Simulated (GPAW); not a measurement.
A run of GPAW 26.7.0 is set up as follows.

run.py

```python
from ase.filters import FrechetCellFilter
from ase.io import read, write
from ase.optimize import BFGS
from gpaw import GPAW, PW

atoms = read('POSCAR')

calc = GPAW(mode=PW(800),
            xc='LDA',
            kpts={'size': (9, 9, 7), 'gamma': True},
            occupations={'name': 'fermi-dirac', 'width': 0.05},
            nbands=17,
            convergence={'density': 1e-05, 'forces': 0.0001},
            maxiter=150,
            txt='gpaw.txt')
atoms.calc = calc
opt = BFGS(FrechetCellFilter(atoms), trajectory='relax.traj', logfile='-')
done = opt.run(fmax=0.02, steps=60)
calc.write('gs.gpw')
write('result.traj', atoms)
print('Converged:', done)
print('Cell:', atoms.cell.cellpar().round(4))
print('Volume:', round(atoms.get_volume(), 4))
print(atoms.get_scaled_positions().round(5))
```

POSCAR

```
CaB2
1.0
    3.2264302843      0.0000000000      0.0000000000
   -1.6132151421      2.7941705897      0.0000000000
    0.0000000000      0.0000000000      4.0673920000
Ca B
1 2
Direct
    0.0000000000      0.0000000000      0.0000000000
    0.6666666667      0.3333333333      0.5000000000
    0.3333333333      0.6666666667      0.5000000000
```

Potentials or basis: the program's PAW data sets (release 1.2.1) made for this functional, pw.

Launch:

```bash
$ OMP_NUM_THREADS=1 python run.py
```

Q: Estimate the band gap on the k mesh.

A: None (metal or under the smearing width).

Q: What does it give for the space group after relaxing (to 0.05 Å)?

A: P6/mmm (No. 191).

Q: What does it give for the relaxed cell?

A: a = 3.167 Å, b = 3.167 Å, c = 4.002 Å, α = 90.00°, β = 90.00°, γ = 120.00°.

Final structure:
```xyz
3
Lattice="3.1670 0.0000 0.0000 -1.5835 2.7427 0.0000 0.0000 0.0000 4.0016" Properties=species:S:1:pos:R:3 pbc="T T T"
Ca    0.0000    0.0000    0.0000
B     1.5835    0.9142    2.0008
B     0.0000    1.8285    2.0008
```

Caveat: the real-space grid changes only in steps as the cell moves.

Timing: the LDA cell relaxation behind this (3 atoms in its input) took 73 s of wall time on one thread of Arm Neoverse V2. The host was shared, so the time is rough.
